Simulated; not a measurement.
# Hf3N4: a line through an energy map

How does the energy of Hf₃N₄ (R-3m, No. 166; 7 atoms in the cell) vary with lattice constant a (and b), at lattice constant c = 25.93 Å?

Computed with an electronic-structure code (DFT LDA, scalar-relativistic, plane waves, PAW, unless a step's input says otherwise).

1 further run of the same task is left out (set aside as unsound or not needed).

**1. The structure to begin with**

Symmetry: R-3m, No. 166, trigonal system. Conventional cell: a = 3.360 Å, b = 3.360 Å, c = 24.693 Å, α = 90.00°, β = 90.00°, γ = 120.00°. Around Hf (site symmetry 3m) lie 7 N at 2.01 to 2.53 Å. Around Hf (site symmetry -3m) lie 6 N at 2.24 Å. N (site symmetry 3m) has 6 Hf at 2.24 to 2.53 Å as nearest neighbours. N (site symmetry 3m) is surrounded by 4 Hf at 2.01 to 2.22 Å.

As a file:

```
CELL_PARAMETERS angstrom
1.68006 0.96998 8.23094
-1.68006 0.96998 8.23094
0.00000 -1.93996 8.23094
ATOMIC_POSITIONS crystal
Hf 0.22242 0.22242 0.22242
Hf 0.77758 0.77758 0.77758
Hf 0.00000 0.00000 0.00000
N 0.62159 0.62159 0.62159
N 0.86755 0.86755 0.86755
N 0.13245 0.13245 0.13245
N 0.37841 0.37841 0.37841
```

It goes back to an entry of the Materials Project, which need not be the stable form.

This cell was relaxed beforehand with the same method: volume 11.50 Å³/atom, gap on the mesh 0.98 eV.

**2. What is varied**

The energy is mapped over the lattice constants a and c of the conventional cell.

- lattice constant a (and b): 5 values from 3.259 to 3.461 Å
- lattice constant c: 5 values from 23.46 to 25.93 Å

Nothing else is relaxed (fractional coordinates fixed). Energies count from the relaxed crystal. Points are written as (first, second).

**3. Point (3.259 Å, 25.93 Å)**

The input, input.yaml:

```yaml
crystal:
  lattice:
    - [1.62965, 0.9408788662, 8.6425]
    - [-1.62965, 0.9408788662, 8.6425]
    - [0.0, -1.8817577324, 8.6425]
  atoms:
    - { symbol: Hf, position: [0.2224196843, 0.2224196843, 0.2224196843] }
    - { symbol: Hf, position: [0.7775803157, 0.7775803157, 0.7775803157] }
    - { symbol: Hf, position: [0.0, 0.0, 0.0] }
    - { symbol: "N", position: [0.6215908031, 0.6215908031, 0.6215908031] }
    - { symbol: "N", position: [0.8675508447, 0.8675508447, 0.8675508447] }
    - { symbol: "N", position: [0.1324491553, 0.1324491553, 0.1324491553] }
    - { symbol: "N", position: [0.3784091969, 0.3784091969, 0.3784091969] }
basis:
  ecutwfc: 520.0
kpoints:
  mp_grid: { grid: [9, 9, 9] }
hamiltonian:
  xc: lda
  pseudopotentials: { kind: paw, paw: { folder: soft_1 } }
scf:
  occupations: { method: gaussian, width: 0.05 }
output:
  forces: true
  stress: true
  eigenvalues: true
```

Launch:

```
$ dft run input.yaml --threads 2 --pin off --max-ram 4096MiB --backend cpu --events-out ev --progress --plain --runs-dir out
```

Log (excerpt; [...] marks lines left out):

```text
Warning: <dir> the record states the generating functional pbe (its physics header spells it `PBE`), which answers neither for hamiltonian.xc's functional nor for the lda family's — results may be inconsistent (PPs are generated against a specific XC)
[...]
Warning: RAYON_NUM_THREADS=2 ignored (pool sized by the plan → 2); use --threads N
[...]
Pseudopotentials: kind: paw
Pseudopotential: Hf, paw, valence charge 26, recommended cutoff 420 eV (normal), <dir>
Pseudopotential: N, paw, valence charge 5, recommended cutoff 420 eV (normal), <dir>
Functional definition: SPW92
[...]
Crystal: 7 atoms, lattice volume = 79.509 Å³
Basis set: ecut = 520 eV, 2139 PW (Γ), FFT grids on a1−a3, a2−a3, a3
Bands: 59, of which v1, the nominal top of the filled ones, is band 49 counted from 1 (48 counted from 0)
Symmetry: 12 space group operations
Space group: R-3m (ITA 166), of the structure as read, at distance tolerance 4.3e-5 Å
k-points: 85 of 729
[...]
SCF iter   1: F=—  HF=-47941.613313 eV  |F-HF|=—  |Δ(HF+E_count)|=         —  Δρ=9.18e-2  dr2=6.59e0  ethr=3.10e-3  ⟨swp⟩=5.7  Hψ=15553  notcnv=0  defer=42
[...]
SCF iter  11: F=-47939.660866 eV  HF=-47939.660866 eV  |F-HF|=7.89e-9  |Δ(HF+E_count)|=   6.23e-8  Δρ=7.90e-6  dr2=6.01e-8  ethr=1.02e-10  ⟨swp⟩=6.6  Hψ=24046  notcnv=0
[...]
SCF converged after 11 iterations
Free energy (F): -47939.660866 eV
[...]
E sigma→0 (E₀):  -47939.660866 eV
Fermi energy:    18.751388 eV
[...]
--- Forces (eV/Å), atoms counted from 1 ---
  atom   1  Hf     0.00000000    -0.00000000     1.00373656
  atom   2  Hf     0.00000000     0.00000000    -1.00373656
  atom   3  Hf     0.00000000    -0.00000000    -0.00000000
  atom   4  N      0.00000000    -0.00000000    -0.04126748
  atom   5  N      0.00000000     0.00000000    -0.74417850
  atom   6  N      0.00000000    -0.00000000     0.74417850
  atom   7  N      0.00000000     0.00000000     0.04126748
[...]
--- Stress (GPa, compression-positive) ---
       16.723450       0.000000       0.000000
        0.000000      16.723450      -0.000000
        0.000000      -0.000000      -6.982120
  P = ⅓ Tr σ = 8.8216 GPa (88.216 kbar)
--- Band table (eV; the first three rows and the last of 85) ---
[...]
```

Run time: 41 s. Hardware: 2 threads of Arm Neoverse N1, shared host; peak memory 0.63 GiB.

That is 47 meV/atom from the zero.

**4. Point (3.310 Å, 25.93 Å)**

Changes to input.yaml since step 3:

```diff
@@ -2,5 +2,5 @@
   lattice:
-    - [1.62965, 0.9408788662, 8.6425]
-    - [-1.62965, 0.9408788662, 8.6425]
-    - [0.0, -1.8817577324, 8.6425]
+    - [1.65485, 0.955428093, 8.6425]
+    - [-1.65485, 0.955428093, 8.6425]
+    - [0.0, -1.910856186, 8.6425]
   atoms:
```

Launch:

```
$ dft run input.yaml --threads 2 --pin off --max-ram 4096MiB --backend cpu --events-out ev --progress --plain --runs-dir out
```

Log (excerpt; [...] marks lines left out):

```text
Warning: <dir> the record states the generating functional pbe (its physics header spells it `PBE`), which answers neither for hamiltonian.xc's functional nor for the lda family's — results may be inconsistent (PPs are generated against a specific XC)
[...]
Warning: RAYON_NUM_THREADS=2 ignored (pool sized by the plan → 2); use --threads N
[...]
Pseudopotentials: kind: paw
Pseudopotential: Hf, paw, valence charge 26, recommended cutoff 420 eV (normal), <dir>
Pseudopotential: N, paw, valence charge 5, recommended cutoff 420 eV (normal), <dir>
Functional definition: SPW92
[...]
Crystal: 7 atoms, lattice volume = 81.987 Å³
Basis set: ecut = 520 eV, 2229 PW (Γ), FFT grids on a1−a3, a2−a3, a3
Bands: 59, of which v1, the nominal top of the filled ones, is band 49 counted from 1 (48 counted from 0)
Symmetry: 12 space group operations
Space group: R-3m (ITA 166), of the structure as read, at distance tolerance 4.3e-5 Å
k-points: 85 of 729
[...]
SCF iter   1: F=—  HF=-47941.603850 eV  |F-HF|=—  |Δ(HF+E_count)|=         —  Δρ=8.69e-2  dr2=6.17e0  ethr=3.10e-3  ⟨swp⟩=5.9  Hψ=15357  notcnv=0  defer=36
[...]
SCF iter  11: F=-47939.820447 eV  HF=-47939.820447 eV  |F-HF|=8.25e-9  |Δ(HF+E_count)|=   1.47e-8  Δρ=7.83e-6  dr2=6.15e-8  ethr=1.02e-10  ⟨swp⟩=6.9  Hψ=24001  notcnv=0
[...]
SCF converged after 11 iterations
Free energy (F): -47939.820447 eV
[...]
E sigma→0 (E₀):  -47939.820447 eV
Fermi energy:    18.146896 eV
[...]
--- Forces (eV/Å), atoms counted from 1 ---
  atom   1  Hf     0.00000000     0.00000000     0.43526787
  atom   2  Hf     0.00000000    -0.00000000    -0.43526787
  atom   3  Hf     0.00000000    -0.00000000     0.00000000
  atom   4  N      0.00000000     0.00000000     0.13712121
  atom   5  N      0.00000000    -0.00000000    -0.39072547
  atom   6  N      0.00000000     0.00000000     0.39072547
  atom   7  N      0.00000000    -0.00000000    -0.13712121
[...]
--- Stress (GPa, compression-positive) ---
        4.255706       0.000000       0.000000
        0.000000       4.255706       0.000000
        0.000000       0.000000     -10.901654
  P = ⅓ Tr σ = -0.7967 GPa (-7.967 kbar)
--- Band table (eV; the first three rows and the last of 85) ---
[...]
```

It took 43 s on 2 threads of Arm Neoverse N1, shared host; peak memory 0.64 GiB.

That is 24 meV/atom from the zero.

**5. Grid point (3.360 Å, 25.93 Å)**

Changes to input.yaml since step 4:

```diff
@@ -2,5 +2,5 @@
   lattice:
-    - [1.65485, 0.955428093, 8.6425]
-    - [-1.65485, 0.955428093, 8.6425]
-    - [0.0, -1.910856186, 8.6425]
+    - [1.6800581792, 0.969982042, 8.6425]
+    - [-1.6800581792, 0.969982042, 8.6425]
+    - [0.0, -1.9399640841, 8.6425]
   atoms:
```

Launch:

```
$ dft run input.yaml --threads 2 --pin off --max-ram 4096MiB --backend cpu --events-out ev --progress --plain --runs-dir out
```

Log (excerpt; [...] marks lines left out):

```text
Warning: <dir> the record states the generating functional pbe (its physics header spells it `PBE`), which answers neither for hamiltonian.xc's functional nor for the lda family's — results may be inconsistent (PPs are generated against a specific XC)
[...]
Warning: RAYON_NUM_THREADS=2 ignored (pool sized by the plan → 2); use --threads N
[...]
Pseudopotentials: kind: paw
Pseudopotential: Hf, paw, valence charge 26, recommended cutoff 420 eV (normal), <dir>
Pseudopotential: N, paw, valence charge 5, recommended cutoff 420 eV (normal), <dir>
Functional definition: SPW92
[...]
Crystal: 7 atoms, lattice volume = 84.504 Å³
Basis set: ecut = 520 eV, 2301 PW (Γ), FFT grids on a1−a3, a2−a3, a3
Bands: 59, of which v1, the nominal top of the filled ones, is band 49 counted from 1 (48 counted from 0)
Symmetry: 12 space group operations
Space group: R-3m (ITA 166), of the structure as read, at distance tolerance 4.4e-5 Å
k-points: 85 of 729
[...]
SCF iter   1: F=—  HF=-47941.431077 eV  |F-HF|=—  |Δ(HF+E_count)|=         —  Δρ=8.24e-2  dr2=5.78e0  ethr=3.10e-3  ⟨swp⟩=5.8  Hψ=15307  notcnv=0  defer=29
[...]
SCF iter  11: F=-47939.800793 eV  HF=-47939.800793 eV  |F-HF|=7.82e-9  |Δ(HF+E_count)|=   1.53e-7  Δρ=8.00e-6  dr2=6.36e-8  ethr=1.02e-10  ⟨swp⟩=9.0  Hψ=24777  notcnv=0
[...]
SCF converged after 11 iterations
Free energy (F): -47939.800793 eV
[...]
E sigma→0 (E₀):  -47939.800793 eV
Fermi energy:    17.557440 eV
[...]
--- Forces (eV/Å), atoms counted from 1 ---
  atom   1  Hf     0.00000000     0.00000000    -0.06837437
  atom   2  Hf     0.00000000    -0.00000000     0.06837437
  atom   3  Hf    -0.00000000    -0.00000000    -0.00000000
  atom   4  N      0.00000000    -0.00000000     0.28804624
  atom   5  N      0.00000000     0.00000000    -0.10305196
  atom   6  N      0.00000000    -0.00000000     0.10305196
  atom   7  N      0.00000000     0.00000000    -0.28804624
[...]
--- Stress (GPa, compression-positive) ---
       -6.455744       0.000000       0.000000
        0.000000      -6.455744       0.000000
        0.000000       0.000000     -14.305958
  P = ⅓ Tr σ = -9.0725 GPa (-90.725 kbar)
--- Band table (eV; the first three rows and the last of 85) ---
[...]
```

Run time: 42 s. Hardware: 2 threads of Arm Neoverse N1, shared host; peak memory 0.65 GiB.

That is 27 meV/atom from the zero.

**6. Point (3.410 Å, 25.93 Å)**

Changes to input.yaml since step 5:

```diff
@@ -2,5 +2,5 @@
   lattice:
-    - [1.6800581792, 0.969982042, 8.6425]
-    - [-1.6800581792, 0.969982042, 8.6425]
-    - [0.0, -1.9399640841, 8.6425]
+    - [1.70525, 0.9845265465, 8.6425]
+    - [-1.70525, 0.9845265465, 8.6425]
+    - [0.0, -1.9690530931, 8.6425]
   atoms:
```

Launch:

```
$ dft run input.yaml --threads 2 --pin off --max-ram 4096MiB --backend cpu --events-out ev --progress --plain --runs-dir out
```

Log (excerpt; [...] marks lines left out):

```text
Warning: <dir> the record states the generating functional pbe (its physics header spells it `PBE`), which answers neither for hamiltonian.xc's functional nor for the lda family's — results may be inconsistent (PPs are generated against a specific XC)
[...]
Warning: RAYON_NUM_THREADS=2 ignored (pool sized by the plan → 2); use --threads N
[...]
Pseudopotentials: kind: paw
Pseudopotential: Hf, paw, valence charge 26, recommended cutoff 420 eV (normal), <dir>
Pseudopotential: N, paw, valence charge 5, recommended cutoff 420 eV (normal), <dir>
Functional definition: SPW92
[...]
Crystal: 7 atoms, lattice volume = 87.057 Å³
Basis set: ecut = 520 eV, 2343 PW (Γ), FFT grids on a1−a3, a2−a3, a3
Bands: 59, of which v1, the nominal top of the filled ones, is band 49 counted from 1 (48 counted from 0)
Symmetry: 12 space group operations
Space group: R-3m (ITA 166), of the structure as read, at distance tolerance 4.4e-5 Å
k-points: 85 of 729
[...]
SCF iter   1: F=—  HF=-47941.115131 eV  |F-HF|=—  |Δ(HF+E_count)|=         —  Δρ=7.83e-2  dr2=5.42e0  ethr=3.10e-3  ⟨swp⟩=5.6  Hψ=15363  notcnv=0  defer=17
[...]
SCF iter  11: F=-47939.622879 eV  HF=-47939.622879 eV  |F-HF|=1.20e-8  |Δ(HF+E_count)|=   2.45e-7  Δρ=8.01e-6  dr2=6.07e-8  ethr=1.02e-10  ⟨swp⟩=9.3  Hψ=24469  notcnv=0
[...]
SCF converged after 11 iterations
Free energy (F): -47939.622879 eV
[...]
E sigma→0 (E₀):  -47939.622879 eV
Fermi energy:    16.983357 eV
[...]
--- Forces (eV/Å), atoms counted from 1 ---
  atom   1  Hf     0.00000000     0.00000000    -0.51399471
  atom   2  Hf    -0.00000000    -0.00000000     0.51399471
  atom   3  Hf     0.00000000     0.00000000     0.00000000
  atom   4  N      0.00000000    -0.00000000     0.41437325
  atom   5  N     -0.00000000    -0.00000000     0.12673067
  atom   6  N      0.00000000     0.00000000    -0.12673067
  atom   7  N     -0.00000000     0.00000000    -0.41437325
[...]
--- Stress (GPa, compression-positive) ---
      -15.606884       0.000000       0.000000
        0.000000     -15.606884       0.000000
        0.000000       0.000000     -17.261933
  P = ⅓ Tr σ = -16.1586 GPa (-161.586 kbar)
--- Band table (eV; the first three rows and the last of 85) ---
[...]
```

It took 43 s on 2 threads of Arm Neoverse N1, shared host; peak memory 0.66 GiB.

That is 52 meV/atom from the zero.

**7. Grid point (3.461 Å, 25.93 Å)**

Changes to input.yaml since step 6:

```diff
@@ -2,5 +2,5 @@
   lattice:
-    - [1.70525, 0.9845265465, 8.6425]
-    - [-1.70525, 0.9845265465, 8.6425]
-    - [0.0, -1.9690530931, 8.6425]
+    - [1.73045, 0.9990757733, 8.6425]
+    - [-1.73045, 0.9990757733, 8.6425]
+    - [0.0, -1.9981515467, 8.6425]
   atoms:
```

Launch:

```
$ dft run input.yaml --threads 2 --pin off --max-ram 4096MiB --backend cpu --events-out ev --progress --plain --runs-dir out
```

Log (excerpt; [...] marks lines left out):

```text
Warning: <dir> the record states the generating functional pbe (its physics header spells it `PBE`), which answers neither for hamiltonian.xc's functional nor for the lda family's — results may be inconsistent (PPs are generated against a specific XC)
[...]
Warning: RAYON_NUM_THREADS=2 ignored (pool sized by the plan → 2); use --threads N
[...]
Pseudopotentials: kind: paw
Pseudopotential: Hf, paw, valence charge 26, recommended cutoff 420 eV (normal), <dir>
Pseudopotential: N, paw, valence charge 5, recommended cutoff 420 eV (normal), <dir>
Functional definition: SPW92
[...]
Crystal: 7 atoms, lattice volume = 89.650 Å³
Basis set: ecut = 520 eV, 2421 PW (Γ), FFT grids on a1−a3, a2−a3, a3
Bands: 59, of which v1, the nominal top of the filled ones, is band 49 counted from 1 (48 counted from 0)
Symmetry: 12 space group operations
Space group: R-3m (ITA 166), of the structure as read, at distance tolerance 4.5e-5 Å
k-points: 85 of 729
[...]
SCF iter   1: F=—  HF=-47940.673101 eV  |F-HF|=—  |Δ(HF+E_count)|=         —  Δρ=7.46e-2  dr2=5.09e0  ethr=3.10e-3  ⟨swp⟩=5.4  Hψ=15108  notcnv=0  defer=24
[...]
SCF iter  11: F=-47939.305539 eV  HF=-47939.305539 eV  |F-HF|=6.41e-9  |Δ(HF+E_count)|=   3.30e-7  Δρ=7.98e-6  dr2=4.70e-8  ethr=1.02e-10  ⟨swp⟩=9.1  Hψ=23871  notcnv=0
[...]
SCF converged after 11 iterations
Free energy (F): -47939.305539 eV
[...]
E sigma→0 (E₀):  -47939.305539 eV
Fermi energy:    16.423939 eV
[...]
--- Forces (eV/Å), atoms counted from 1 ---
  atom   1  Hf     0.00000000     0.00000000    -0.90879777
  atom   2  Hf     0.00000000    -0.00000000     0.90879777
  atom   3  Hf    -0.00000000     0.00000000     0.00000000
  atom   4  N      0.00000000    -0.00000000     0.51910840
  atom   5  N      0.00000000    -0.00000000     0.30604637
  atom   6  N      0.00000000     0.00000000    -0.30604637
  atom   7  N      0.00000000     0.00000000    -0.51910840
[...]
--- Stress (GPa, compression-positive) ---
      -23.390099       0.000000       0.000000
        0.000000     -23.390099      -0.000000
        0.000000      -0.000000     -19.832182
  P = ⅓ Tr σ = -22.2041 GPa (-222.041 kbar)
--- Band table (eV; the first three rows and the last of 85) ---
[...]
```

It took 44 s on 2 threads of Arm Neoverse N1, shared host; peak memory 0.68 GiB.

That is 98 meV/atom from the zero.

**8. What came out**

| lattice constant a (and b) (Å) | step | energy (meV/atom) | slope (meV/atom per Å) | pressure (GPa) | band gap on the k-mesh (eV) | largest force on an atom (eV/Å) |
| --- | --- | --- | --- | --- | --- | --- |
| 3.259 | 3 | 47 | −728 | 8.8 | 0.980 | 1.00 |
| 3.310 | 4 | 24 | −188 | −0.8 | 0.946 | 0.43 |
| 3.360 | 5 | 27 | 290 | −9.1 | 0.917 | 0.29 |
| 3.410 | 6 | 52 | 710 | −16.2 | 0.892 | 0.51 |
| 3.461 | 7 | 98 | 1080 | −22.2 | 0.871 | 0.91 |

Energies count from the relaxed crystal. Slopes come from the forces (and the stress, where the cell changes), not from differences of energies.

In words: Along the line the energy is lowest at 3.310 Å, 24 meV/atom from the zero. Energies and slopes round the minimum, fitted together, put the minimum at 3.3289 Å, with a curvature of about 9600 meV/atom per Å². The highest point computed, at 3.461 Å, lies 74 meV/atom above the lowest. This is one cut through a surface in two coordinates; the map's lowest point lies off it. Spin-orbit coupling is left out, which matters for the bands of Hf.

These are semilocal Kohn-Sham gaps, which aren't the measured quantity. Such gaps usually fall short of the measured ones.
